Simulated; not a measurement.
# BiAu: scans of the energy surface

The task, for BiAu: relax the cell and break the symmetry and see whether a relaxation comes back.

Method: DFT PBEsol, scalar-relativistic, plane waves, PAW.

2 further runs of the same task are left out: 2 that didn't finish.

**1. The starting structure**

It takes space group C2/m (No. 12, monoclinic). Conventional cell: a = 4.446 Å, b = 4.402 Å, c = 5.706 Å, α = 90.00°, β = 91.66°, γ = 90.00°. Bi (site symmetry 2/m) has 2 Au at 2.85 Å and 4 Bi at 3.13 Å as nearest neighbours. Around Au (site symmetry 2/m) lie 2 Bi at 2.85 Å and 4 Au at 3.13 Å.

Cell or atoms stand a little off a more symmetric structure (P4/mmm at a tolerance of 0.3 Å), so results at this geometry aren't those of that ideal crystal.

Coordinates:

```
CELL_PARAMETERS angstrom
2.22316 -2.20095 0.00000
2.22316 2.20095 0.00000
-0.16568 0.00000 5.70356
ATOMIC_POSITIONS crystal
Bi 0.00000 0.00000 0.50000
Au 0.00000 0.00000 0.00000
```

The structure comes from the Materials Project (structure only).

**2. A first look at the start**

input.yaml reads:

```yaml
crystal:
  lattice:
    - [2.2231616056, -2.200952, 0.0]
    - [2.2231616056, 2.200952, 0.0]
    - [-0.1656758554, 0.0, 5.703555962]
  atoms:
    - { symbol: Bi, position: [0.0, 0.0, 0.5] }
    - { symbol: Au, position: [0.0, 0.0, 0.0] }
basis:
  ecutwfc: 420
kpoints:
  mp_grid: { grid: [6, 6, 4] }
hamiltonian:
  xc: pbesol
scf:
  occupations: { method: gaussian, width: 0.1 }
output:
  forces: true
  stress: true
  eigenvalues: true
```

Command:

```console
$ dft run input.yaml --threads 1 --pin off --max-ram 2560MiB --backend cpu --events-out ev --progress --plain --runs-dir out
```

Log, shortened:

```text
[...]
SCF converged after 6 iterations
Free energy (F): -25248.610813 eV
[...]
E sigma→0 (E₀):  -25248.609381 eV
Entropy (-TS):   -0.002863 eV (-1.432 meV/atom)
Fermi energy:    11.657812 eV
[...]
--- Forces (eV/Å), atoms counted from 1 ---
  atom   1  Bi     0.00000000     0.00000000     0.00000000
  atom   2  Au     0.00000000     0.00000000     0.00000000
[...]
--- Stress (GPa, compression-positive) ---
       -2.217316       0.000000       0.037977
        0.000000      -1.957934       0.000000
        0.037977       0.000000      -5.470461
  P = ⅓ Tr σ = -3.2152 GPa (-32.152 kbar)
--- Band table (eV; the first three rows and the last of 47) ---
  k-point 0: bands = ["-93.1921", "-44.7517", "-44.4942", "-44.4919", "-11.2487", "-11.0674", "-10.8321", "-10.8318", "-10.7842", "-1.2489", "6.7119", "7.3540", "8.1454", "8.7673", "8.7722", "8.9596", "9.4485", "16.2016", "16.2406", "20.7825", "21.4066"]
[...]
```

Run time: 5.8 s. Hardware: 1 thread of Intel Xeon at 2.50GHz (Skylake/Cascade Lake), shared host; peak memory 0.38 GiB.

Read-out: pressure -3.2 GPa, largest force 0.00 eV/Å, gap on this mesh none (metal). The gap decides the next run's mesh: 14×14×8 points.

**3. Full relaxation**

Changes to input.yaml since step 2:

```diff
@@ -11,3 +11,3 @@
 kpoints:
-  mp_grid: { grid: [6, 6, 4] }
+  mp_grid: { grid: [14, 14, 8] }
 hamiltonian:
@@ -20 +20,6 @@
   eigenvalues: true
+relax:
+  adjacent_minimum: "off"
+  f_tol: 0.005
+  max_steps: 80
+  cell: { stress_tol: 0.05 }
```

Command:

```console
$ dft run input.yaml --threads 1 --pin off --max-ram 2560MiB --backend cpu --events-out ev --progress --plain --runs-dir out
```

Log:

```text
Warning: RAYON_NUM_THREADS=1 ignored (pool sized by the plan → 1); use --threads N
Engine: dft, x86_64-unknown-linux-gnu
Pseudopotentials: kind: paw
Pseudopotential: Bi, paw, valence charge 15, recommended cutoff 420 eV (normal), Bi.paw
Pseudopotential: Au, paw, valence charge 19, recommended cutoff 420 eV (normal), Au.paw
Functional definition: PBEsol
  exchange = pbesol_x
  correlation = pbesol_c
Crystal: 2 atoms, lattice volume = 55.816 Å³
Basis set: ecut = 420 eV, 1081 PW (Γ), exchange–correlation on 48×48×80 points (8 copies of the dense FFT grid, shifted against one another)
Bands: 21, of which v1, the nominal top of the filled ones, is band 17 counted from 1 (16 counted from 0)
Symmetry: 4 space group operations
Space group: C2/m (ITA 12), of the structure as read, at distance tolerance 3.8e-5 Å
k-points: 429 of 1568
Non-local potential: Bi, projectors of the file, l = 0: 2, l = 1: 2, l = 2: 2, l = 3: 2
Non-local potential: Au, projectors of the file, l = 0: 3, l = 1: 2, l = 2: 2, l = 3: 1
PAW form: soft (Blöchl's): semilocal exchange-correlation on the pseudo side does not see the compensation charge
PAW frozen core: Bi, regenerated for the run's functional, and the local potential with it (the file was generated under x = pbe(κ = 0.804, μ = 0.2195149727645171), c = pbe(β = 0.06672455060314922))
PAW frozen core: Au, regenerated for the run's functional, and the local potential with it (the file was generated under x = pbe(κ = 0.804, μ = 0.2195149727645171), c = pbe(β = 0.06672455060314922))
PAW one-centre angular grid: Bi, 590 points (default); XC on 64 Gauss nodes
PAW one-centre angular grid: Au, 590 points (default); XC on 64 Gauss nodes
Initial density: superposition of atomic densities (neutral atoms: chi_scale 0, normalization atom), corrected by the library's trained network
Initial wavefunctions: pseudopotential atomic-orbital guess
Functional: x = pbesol(κ = 0.804, μ = 0.12345679012345678), c = pbesol(β = 0.046)
SCF iter   1: F=—  HF=-25248.525979 eV  |F-HF|=—  |Δ(HF+E_count)|=         —  Δρ=4.53e-3  dr2=1.81e-2  ethr=1.77e-3  ⟨swp⟩=5.7  Hψ=37922  notcnv=0
preconditioner: auto → LDOS  [metal: Δε(μ)=0.030 eV  Ē_g=15.669 eV  σ=0.100 eV  W_gap=0.16  n_scr=16 (ndim 8)  ℏωp=25.3 eV  f_vac=0.015  D(μ)=0.77/eV (n_scr^D=2)  β→1.0]
SCF iter   2: F=—  HF=-25248.523883 eV  |F-HF|=—  |Δ(HF+E_count)|=   2.10e-3  Δρ=4.21e-3  dr2=9.17e-3  ethr=5.33e-5  ⟨swp⟩=2.2  Hψ=20523  notcnv=0  defer=16
SCF iter   3: F=—  HF=-25248.521085 eV  |F-HF|=—  |Δ(HF+E_count)|=   2.80e-3  Δρ=8.54e-4  dr2=4.72e-4  ethr=2.70e-5  ⟨swp⟩=2.0  Hψ=15813  notcnv=0  defer=16
SCF iter   4: F=—  HF=-25248.520967 eV  |F-HF|=—  |Δ(HF+E_count)|=   1.18e-4  Δρ=1.30e-4  dr2=1.41e-5  ethr=1.39e-6  ⟨swp⟩=2.0  Hψ=11601  notcnv=0  defer=16
SCF iter   5: F=—  HF=-25248.520949 eV  |F-HF|=—  |Δ(HF+E_count)|=   1.74e-5  Δρ=2.86e-5  dr2=3.51e-7  ethr=4.16e-8  ⟨swp⟩=2.1  Hψ=14135  notcnv=0  defer=16
SCF iter   6: F=-25248.520949 eV  HF=-25248.520949 eV  |F-HF|=1.64e-9  |Δ(HF+E_count)|=   5.35e-8  Δρ=5.27e-6  dr2=1.39e-8  ethr=2.94e-10  ⟨swp⟩=6.6  Hψ=43380  notcnv=0
SCF 1 converged in 6 iterations: F = -25248.520949 eV  dr2 = 1.39e-8
relax step   1: F+E_penalty+E_count = -25248.52094948 eV  Δ(F+E_penalty+E_count) = +0.000e0 eV  max|allowed force component| = 0.000e0 eV/Å  Δτ_max = 0.0000 Å  P = -3.582 GPa  Ω = 55.816 Å³  (6 SCF iters, dr2 threshold 1.00e-7 eV, accepted)
Crystal: 2 atoms, lattice volume = 50.346 Å³
Basis set: ecut = 420 eV, 985 PW (Γ), exchange–correlation on 48×48×80 points (8 copies of the dense FFT grid, shifted against one another)
Initial density: handed on by an earlier stage of this run
Initial wavefunctions: those handed on with the density
iter 1 solved again at ethr=5.65e-4 eV; its pass at ethr=3.10e-3 eV (dr2=1.92e-1 eV) is discarded
SCF iter   1: F=—  HF=-25248.571604 eV  |F-HF|=—  |Δ(HF+E_count)|=         —  Δρ=1.18e-2  dr2=1.94e-1  ethr=5.65e-4  ⟨swp⟩=1.0  Hψ=50004  notcnv=0
preconditioner: auto → Kerker (q_TF=auto, 2.556 Å⁻¹)  [metal: Δε(μ)=0.009 eV  Ē_g=16.245 eV  σ=0.100 eV  W_gap=0.05  n_scr=16 (ndim 8)  ℏωp=26.7 eV  f_vac=0.001  D(μ)=1.19/eV (n_scr^D=2)]
SCF iter   2: F=—  HF=-25248.540620 eV  |F-HF|=—  |Δ(HF+E_count)|=   3.10e-2  Δρ=4.20e-3  dr2=3.12e-2  ethr=5.65e-4  ⟨swp⟩=2.0  Hψ=10447  notcnv=0
SCF iter   3: F=—  HF=-25248.535653 eV  |F-HF|=—  |Δ(HF+E_count)|=   4.97e-3  Δρ=1.79e-3  dr2=4.92e-3  ethr=9.18e-5  ⟨swp⟩=1.1  Hψ=11273  notcnv=0
SCF iter   4: F=—  HF=-25248.534521 eV  |F-HF|=—  |Δ(HF+E_count)|=   1.13e-3  Δρ=3.84e-4  dr2=2.20e-4  ethr=1.45e-5  ⟨swp⟩=1.9  Hψ=12292  notcnv=0
SCF iter   5: F=—  HF=-25248.534475 eV  |F-HF|=—  |Δ(HF+E_count)|=   4.65e-5  Δρ=1.17e-4  dr2=1.94e-5  ethr=6.46e-7  ⟨swp⟩=1.6  Hψ=10535  notcnv=0
SCF iter   6: F=—  HF=-25248.534476 eV  |F-HF|=—  |Δ(HF+E_count)|=   1.58e-6  Δρ=3.22e-5  dr2=5.50e-7  ethr=5.71e-8  ⟨swp⟩=2.0  Hψ=10854  notcnv=0
SCF iter   7: F=-25248.534477 eV  HF=-25248.534477 eV  |F-HF|=4.51e-8  |Δ(HF+E_count)|=   3.08e-7  Δρ=1.08e-5  dr2=7.80e-8  ethr=5.88e-10  ⟨swp⟩=6.9  Hψ=42738  notcnv=0
SCF 2 converged in 7 iterations: F = -25248.534477 eV  dr2 = 7.80e-8
relax step   2: F+E_penalty+E_count = -25248.53447650 eV  Δ(F+E_penalty+E_count) = -1.353e-2 eV  max|allowed force component| = 4.958e-28 eV/Å  Δτ_max = 0.0000 Å  P = +3.622 GPa  Ω = 50.346 Å³  energy of the carried Pulay correction = +1.075e-3 eV  (7 SCF iters, dr2 threshold 2.00e-7 eV, accepted)
Crystal: 2 atoms, lattice volume = 52.933 Å³
Basis set: ecut = 420 eV, 1037 PW (Γ), exchange–correlation on 48×48×80 points (8 copies of the dense FFT grid, shifted against one another)
iter 1 solved again at ethr=1.18e-4 eV; its pass at ethr=3.10e-3 eV (dr2=4.00e-2 eV) is discarded
SCF iter   1: F=—  HF=-25248.568505 eV  |F-HF|=—  |Δ(HF+E_count)|=         —  Δρ=5.29e-3  dr2=4.03e-2  ethr=1.18e-4  ⟨swp⟩=1.0  Hψ=50153  notcnv=0
preconditioner: auto → Kerker (q_TF=auto, 2.534 Å⁻¹)  [metal: Δε(μ)=0.010 eV  Ē_g=16.010 eV  σ=0.100 eV  W_gap=0.06  n_scr=16 (ndim 8)  ℏωp=26.0 eV  f_vac=0.007  D(μ)=0.62/eV (n_scr^D=2)]
SCF iter   2: F=—  HF=-25248.561515 eV  |F-HF|=—  |Δ(HF+E_count)|=   6.99e-3  Δρ=2.26e-3  dr2=9.97e-3  ethr=1.18e-4  ⟨swp⟩=1.1  Hψ=9040  notcnv=0
SCF iter   3: F=—  HF=-25248.559637 eV  |F-HF|=—  |Δ(HF+E_count)|=   1.88e-3  Δρ=8.49e-4  dr2=1.33e-3  ethr=2.93e-5  ⟨swp⟩=1.6  Hψ=9620  notcnv=0
SCF iter   4: F=—  HF=-25248.559328 eV  |F-HF|=—  |Δ(HF+E_count)|=   3.08e-4  Δρ=2.09e-4  dr2=8.87e-5  ethr=3.91e-6  ⟨swp⟩=1.9  Hψ=11599  notcnv=0
SCF iter   5: F=—  HF=-25248.559311 eV  |F-HF|=—  |Δ(HF+E_count)|=   1.71e-5  Δρ=7.00e-5  dr2=3.61e-6  ethr=2.61e-7  ⟨swp⟩=1.8  Hψ=10434  notcnv=0
SCF iter   6: F=—  HF=-25248.559312 eV  |F-HF|=—  |Δ(HF+E_count)|=   6.94e-7  Δρ=1.80e-5  dr2=2.37e-7  ethr=1.06e-8  ⟨swp⟩=2.0  Hψ=11620  notcnv=0
SCF iter   7: F=-25248.559312 eV  HF=-25248.559312 eV  |F-HF|=1.03e-9  |Δ(HF+E_count)|=   1.01e-7  Δρ=5.05e-6  dr2=1.60e-8  ethr=5.88e-10  ⟨swp⟩=6.1  Hψ=38367  notcnv=0
SCF 3 converged in 7 iterations: F = -25248.559312 eV  dr2 = 1.60e-8
relax step   3: F+E_penalty+E_count = -25248.55931213 eV  Δ(F+E_penalty+E_count) = -2.484e-2 eV  max|allowed force component| = 8.840e-29 eV/Å  Δτ_max = 0.0000 Å  P = -0.398 GPa  Ω = 52.933 Å³  energy of the carried Pulay correction = +5.516e-4 eV  (7 SCF iters, dr2 threshold 2.00e-7 eV, accepted)
Crystal: 2 atoms, lattice volume = 52.637 Å³
Basis set: ecut = 420 eV, 1025 PW (Γ), exchange–correlation on 48×48×80 points (8 copies of the dense FFT grid, shifted against one another)
iter 1 solved again at ethr=1.53e-6 eV; its pass at ethr=3.10e-3 eV (dr2=5.22e-4 eV) is discarded
SCF iter   1: F=—  HF=-25248.559908 eV  |F-HF|=—  |Δ(HF+E_count)|=         —  Δρ=6.27e-4  dr2=5.63e-4  ethr=1.53e-6  ⟨swp⟩=2.3  Hψ=47524  notcnv=0
preconditioner: auto → Kerker (q_TF=auto, 2.537 Å⁻¹)  [metal: Δε(μ)=0.006 eV  Ē_g=16.021 eV  σ=0.100 eV  W_gap=0.03  n_scr=16 (ndim 8)  ℏωp=26.1 eV  f_vac=0.005  D(μ)=0.90/eV (n_scr^D=2)]
SCF iter   2: F=—  HF=-25248.559820 eV  |F-HF|=—  |Δ(HF+E_count)|=   8.86e-5  Δρ=2.44e-4  dr2=1.03e-4  ethr=1.53e-6  ⟨swp⟩=1.8  Hψ=10387  notcnv=0
SCF iter   3: F=—  HF=-25248.559794 eV  |F-HF|=—  |Δ(HF+E_count)|=   2.58e-5  Δρ=9.04e-5  dr2=2.04e-5  ethr=3.03e-7  ⟨swp⟩=1.1  Hψ=9033  notcnv=0
SCF iter   4: F=—  HF=-25248.559789 eV  |F-HF|=—  |Δ(HF+E_count)|=   4.70e-6  Δρ=4.09e-5  dr2=1.49e-6  ethr=6.00e-8  ⟨swp⟩=1.7  Hψ=9974  notcnv=0
SCF iter   5: F=—  HF=-25248.559789 eV  |F-HF|=—  |Δ(HF+E_count)|=   4.76e-7  Δρ=2.03e-5  dr2=2.78e-7  ethr=4.37e-9  ⟨swp⟩=2.0  Hψ=15862  notcnv=0
SCF iter   6: F=-25248.559789 eV  HF=-25248.559789 eV  |F-HF|=2.62e-9  |Δ(HF+E_count)|=   3.69e-8  Δρ=3.83e-6  dr2=9.51e-9  ethr=5.88e-10  ⟨swp⟩=5.6  Hψ=36139  notcnv=0
SCF 4 converged in 6 iterations: F = -25248.559789 eV  dr2 = 9.51e-9
relax step   4: F+E_penalty+E_count = -25248.55978870 eV  Δ(F+E_penalty+E_count) = -4.766e-4 eV  max|allowed force component| = 1.073e-28 eV/Å  Δτ_max = 0.0000 Å  P = -0.012 GPa  Ω = 52.637 Å³  energy of the carried Pulay correction = +6.097e-4 eV  (6 SCF iters, dr2 threshold 2.00e-7 eV, accepted)
Initial wavefunctions: pseudopotential atomic-orbital guess (no wavefunctions were taken with the density)
iter 1 solved again at ethr=4.13e-8 eV; its pass at ethr=3.10e-3 eV (dr2=1.41e-5 eV) is discarded
SCF iter   1: F=—  HF=-25248.559119 eV  |F-HF|=—  |Δ(HF+E_count)|=         —  Δρ=9.57e-5  dr2=8.62e-7  ethr=4.13e-8  ⟨swp⟩=4.2  Hψ=67817  notcnv=0
preconditioner: auto → Kerker (q_TF=auto, 2.537 Å⁻¹)  [metal: Δε(μ)=0.007 eV  Ē_g=16.023 eV  σ=0.100 eV  W_gap=0.04  n_scr=16 (ndim 8)  ℏωp=26.1 eV  f_vac=0.004  D(μ)=0.86/eV (n_scr^D=2)]
SCF iter   2: F=—  HF=-25248.559118 eV  |F-HF|=—  |Δ(HF+E_count)|=   4.24e-7  Δρ=4.95e-5  dr2=2.15e-7  ethr=2.54e-9  ⟨swp⟩=2.3  Hψ=16409  notcnv=0
SCF iter   3: F=—  HF=-25248.559118 eV  |F-HF|=—  |Δ(HF+E_count)|=   1.07e-7  Δρ=5.73e-6  dr2=4.78e-9  ethr=6.33e-10  ⟨swp⟩=2.3  Hψ=14296  notcnv=0
SCF iter   4: F=—  HF=-25248.559118 eV  |F-HF|=—  |Δ(HF+E_count)|=   2.15e-9  Δρ=9.09e-7  dr2=7.74e-10  ethr=1.40e-11  ⟨swp⟩=2.1  Hψ=15912  notcnv=0
SCF iter   5: F=—  HF=-25248.559118 eV  |F-HF|=—  |Δ(HF+E_count)|=  1.24e-10  Δρ=3.65e-7  dr2=2.24e-10  ethr=2.28e-12  ⟨swp⟩=1.0  Hψ=9009  notcnv=0
SCF iter   6: F=—  HF=-25248.559118 eV  |F-HF|=—  |Δ(HF+E_count)|=  4.37e-11  Δρ=1.30e-7  dr2=2.11e-11  ethr=1.00e-12  ⟨swp⟩=1.4  Hψ=10365  notcnv=0
SCF iter   7: F=-25248.559118 eV  HF=-25248.559118 eV  |F-HF|=3.64e-12  |Δ(HF+E_count)|=    0.00e0  Δρ=3.53e-8  dr2=5.66e-13  ethr=1.00e-12  ⟨swp⟩=6.1  Hψ=38835  notcnv=0
SCF 5 converged in 7 iterations: F = -25248.559118 eV  dr2 = 5.66e-13
relax step   5: F+E_penalty+E_count = -25248.55911846 eV  Δ(F+E_penalty+E_count) = +6.702e-4 eV  max|allowed force component| = 9.466e-29 eV/Å  Δτ_max = 0.0000 Å  P = -0.007 GPa  Ω = 52.637 Å³  stress off target by 5.15e-2 GPa  SCF on the basis re-selected at this cell (its energy is not comparable with the rows above)  (7 SCF iters)
basis re-selected at this cell: Δ(F+E_penalty+E_count) = +6.702e-4 eV, ΔP = +0.005 GPa vs the last step (what re-selecting the basis moved, of the pressure what is left beyond the Pulay correction that the steps carried, after the strain that the cell walked since its last selection, with what the two solves' SCF thresholds leave and, on support functions, any second-order correction that the steps lacked; it is no measure of the basis error at this ecutwfc). This SCF's stress stands 5.15e-2 GPa from its target on what of the cell is left free (relax.cell.stress_tol is 5.00e-2 GPa) and its largest allowed force component is 9.47e-29 eV/Å (relax.f_tol is 5.00e-3 eV/Å): not within both, so this SCF does not close the relaxation
Crystal: 2 atoms, lattice volume = 52.620 Å³
iter 1 solved again at ethr=1.12e-8 eV; its pass at ethr=3.10e-3 eV (dr2=3.80e-6 eV) is discarded
SCF iter   1: F=—  HF=-25248.559128 eV  |F-HF|=—  |Δ(HF+E_count)|=         —  Δρ=5.03e-5  dr2=2.52e-6  ethr=1.12e-8  ⟨swp⟩=2.5  Hψ=49177  notcnv=0
preconditioner: auto → Kerker (q_TF=auto, 2.537 Å⁻¹)  [metal: Δε(μ)=0.005 eV  Ē_g=16.025 eV  σ=0.100 eV  W_gap=0.03  n_scr=16 (ndim 8)  ℏωp=26.1 eV  f_vac=0.004  D(μ)=0.86/eV (n_scr^D=2)]
SCF iter   2: F=—  HF=-25248.559130 eV  |F-HF|=—  |Δ(HF+E_count)|=   1.50e-6  Δρ=2.30e-5  dr2=5.05e-7  ethr=7.40e-9  ⟨swp⟩=1.4  Hψ=9924  notcnv=0
SCF iter   3: F=—  HF=-25248.559129 eV  |F-HF|=—  |Δ(HF+E_count)|=   1.01e-7  Δρ=7.16e-6  dr2=7.01e-8  ethr=1.48e-9  ⟨swp⟩=1.1  Hψ=9082  notcnv=0
SCF iter   4: F=-25248.559129 eV  HF=-25248.559129 eV  |F-HF|=2.48e-9  |Δ(HF+E_count)|=   1.51e-8  Δρ=2.34e-6  dr2=3.71e-9  ethr=1.95e-11  ⟨swp⟩=4.3  Hψ=39130  notcnv=0
SCF 6 converged in 4 iterations: F = -25248.559129 eV  dr2 = 3.71e-9
relax step   6: F+E_penalty+E_count = -25248.55912946 eV  Δ(F+E_penalty+E_count) = -1.100e-5 eV  max|allowed force component| = 1.262e-29 eV/Å  Δτ_max = 0.0000 Å  P = +0.005 GPa  Ω = 52.620 Å³  energy of the carried Pulay correction = +2.992e-6 eV  (4 SCF iters, dr2 threshold 6.62e-9 eV, accepted)
iter 1 solved again at ethr=3.89e-8 eV; its pass at ethr=3.10e-3 eV (dr2=1.32e-5 eV) is discarded
SCF iter   1: F=—  HF=-25248.559130 eV  |F-HF|=—  |Δ(HF+E_count)|=         —  Δρ=2.29e-6  dr2=3.28e-9  ethr=3.89e-8  ⟨swp⟩=4.2  Hψ=68003  notcnv=0
SCF iter   2: F=—  HF=-25248.559126 eV  |F-HF|=—  |Δ(HF+E_count)|=   3.87e-6  Δρ=1.32e-6  dr2=1.78e-9  ethr=9.66e-12  ⟨swp⟩=3.1  Hψ=20928  notcnv=0
SCF iter   3: F=—  HF=-25248.559126 eV  |F-HF|=—  |Δ(HF+E_count)|=  4.00e-10  Δρ=4.61e-7  dr2=4.15e-10  ethr=5.23e-12  ⟨swp⟩=2.1  Hψ=11949  notcnv=0
SCF iter   4: F=—  HF=-25248.559126 eV  |F-HF|=—  |Δ(HF+E_count)|=  4.37e-11  Δρ=4.29e-7  dr2=1.04e-10  ethr=1.22e-12  ⟨swp⟩=2.0  Hψ=11659  notcnv=0
SCF iter   5: F=-25248.559126 eV  HF=-25248.559126 eV  |F-HF|=1.46e-11  |Δ(HF+E_count)|=  4.37e-11  Δρ=8.60e-8  dr2=4.24e-12  ethr=1.00e-12  ⟨swp⟩=5.6  Hψ=51248  notcnv=0
SCF 7 converged in 5 iterations: F = -25248.559126 eV  dr2 = 4.24e-12
relax step   7: F+E_penalty+E_count = -25248.55912619 eV  Δ(F+E_penalty+E_count) = +3.273e-6 eV  max|allowed force component| = 2.524e-29 eV/Å  Δτ_max = 0.0000 Å  P = +0.005 GPa  Ω = 52.620 Å³  stress off target by 4.37e-2 GPa  SCF on the basis re-selected at this cell (its energy is not comparable with the rows above)  (5 SCF iters)
basis re-selected at this cell: Δ(F+E_penalty+E_count) = +3.273e-6 eV, ΔP = +0.000 GPa vs the last step (what re-selecting the basis moved, of the pressure what is left beyond the Pulay correction that the steps carried, after the strain that the cell walked since its last selection, with what the two solves' SCF thresholds leave and, on support functions, any second-order correction that the steps lacked; it is no measure of the basis error at this ecutwfc). This SCF's stress stands 4.37e-2 GPa from its target on what of the cell is left free (relax.cell.stress_tol is 5.00e-2 GPa) and its largest allowed force component is 2.52e-29 eV/Å (relax.f_tol is 5.00e-3 eV/Å): within both
SCF converged after 5 iterations
Free energy (F): -25248.559126 eV
Harris-Foulkes:  -25248.559126 eV  (|F-HF|=1.46e-11)
Internal energy: -25248.554823 eV  (E = F + TS)
E sigma→0 (E₀):  -25248.556975 eV
Entropy (-TS):   -0.004303 eV (-2.152 meV/atom)
Fermi energy:    12.790999 eV
--- Per-component energies (eV) ---
  E_band       = -411.248873
  E_kinetic    = 908.578493
  E_local      = -3843.210412  (includes V_loc(G=0)·N_el)
  E_nonlocal   = 639.509936
  E_hartree    = 1477.193777
  E_xc         = -376.221228
  E_vxc        = -417.950967  (∫ρ·V_xc dr)
  E_paw        = -20076.198704  (= ΣΔE_a)
  E_vpaw       = -652.564449  (= ΣTr[D̂ρ^β])
  E_aug_tail   = 0.000915  (compensation charges beyond the density's cutoff)
  E_ewald      = -3978.606833
  E_core_change = 0.399231  (= ΣΔE_core)
  E_smearing   = -0.004303  (= −TS)
  E_closure    = 0.000000  (closes the sum)
  Σ components = -25248.559126   (vs F -25248.559126, Δ=0.00e0)
--- Forces (eV/Å), atoms counted from 1 ---
  atom   1  Bi     0.00000000     0.00000000     0.00000000
  atom   2  Au     0.00000000     0.00000000     0.00000000
  max |Σ_I F_I| component: 5.05e-29 eV/Å
--- Stress (GPa, compression-positive) ---
       -0.017704      -0.000000       0.006280
       -0.000000      -0.010296      -0.000000
        0.006280      -0.000000       0.043079
  P = ⅓ Tr σ = 0.0050 GPa (0.050 kbar)
--- Band table (eV; the first three rows and the last of 429) ---
  k-point 0: bands = ["-92.1729", "-43.7458", "-43.4610", "-43.4610", "-10.5159", "-10.2529", "-9.9756", "-9.9754", "-9.9576", "-0.7134", "7.5646", "8.2570", "8.8850", "9.8193", "9.8200", "10.0393", "10.5836", "17.3675", "17.3734", "22.1663", "22.6444"]
  k-point 1: bands = ["-92.1729", "-43.7458", "-43.4610", "-43.4610", "-10.5159", "-10.2502", "-9.9755", "-9.9752", "-9.9576", "-0.6796", "7.3799", "8.2566", "8.2573", "9.8061", "9.8070", "10.5835", "11.0622", "17.4357", "17.4417", "21.7045", "22.5820"]
  k-point 2: bands = ["-92.1729", "-43.7459", "-43.4610", "-43.4610", "-10.5159", "-10.2436", "-9.9750", "-9.9747", "-9.9576", "-0.5939", "6.7233", "7.9393", "8.2557", "9.7745", "9.7755", "10.5833", "12.6854", "17.6073", "17.6131", "20.2279", "22.2278"]
  k-point 428: bands = ["-92.1700", "-43.7377", "-43.5102", "-43.5100", "-10.2956", "-10.1245", "-10.1238", "-9.9529", "-9.7718", "4.6628", "8.1041", "8.2022", "8.2133", "8.4318", "10.9538", "10.9689", "11.2361", "14.5424", "16.0356", "16.0961", "16.4005"]
--- Relaxed structure (5 steps of the walk, 5 accepted, 2 SCFs on fresh bases) ---
  F+E_penalty+E_count = -25248.55912619 eV   max|allowed force component| = 2.524e-29 eV/Å   (the final SCF, on the basis selected at the relaxed cell)
  cell:  # Å, volume = 52.6196 Å³
    - [2.1712818374720784, -2.167393358903657, 0.00030305528430380233]
    - [2.1712818374720784, 2.167393358903657, 0.00030305528430380233]
    - [-0.16103214541951594, 0.0, 5.59064185082766]
  atoms:
    - { symbol: Bi, position: [0.0, 0.0, 0.5] }
    - { symbol: Au, position: [0.0, 0.0, 0.0] }
```

Run time: 6.1 min. Hardware: 1 thread of Intel Xeon at 2.50GHz (Skylake/Cascade Lake), shared host; peak memory 0.7 GiB.

Relaxation path:

```
step  energy from step 1 (eV/cell)  largest force component (eV/Å)  pressure (GPa)  volume (Å³)
   1                        0.0000                          0.0000           -3.58        55.82
   2                       -0.0135                          0.0000            3.62        50.35
   3                       -0.0384                          0.0000           -0.40        52.93
   4                       -0.0388                          0.0000           -0.01        52.64
   5                       -0.0382                          0.0000           -0.01        52.64
   6                       -0.0382                          0.0000            0.00        52.62
   7                       -0.0382                          0.0000            0.01        52.62
```

Step 1 is the start. Steps 5, 7 each repeat the geometry before them on a plane-wave basis chosen anew, so the energy can jump there without any move.

Lengths and angles in the start's conventional setting:

|  | before | after | change |
| --- | --- | --- | --- |
| a (Å) | 4.446 | 4.343 | -2.3 % |
| b (Å) | 4.402 | 4.335 | -1.5 % |
| c (Å) | 5.706 | 5.593 | -2.0 % |
| β (°) | 91.66 | 91.64 | 0.0 % |
| volume (Å³/atom) | 27.91 | 26.31 | -5.7 % |
| shortest distance (Å) | 2.853 | 2.796 | -2.0 % |
| space group (0.01 Å) | C2/m | C2/m | same |

Forces and stress were held to the start's 4 operations: a distortion of lower symmetry was not tested.

(Part 1 of 3 ends here.)
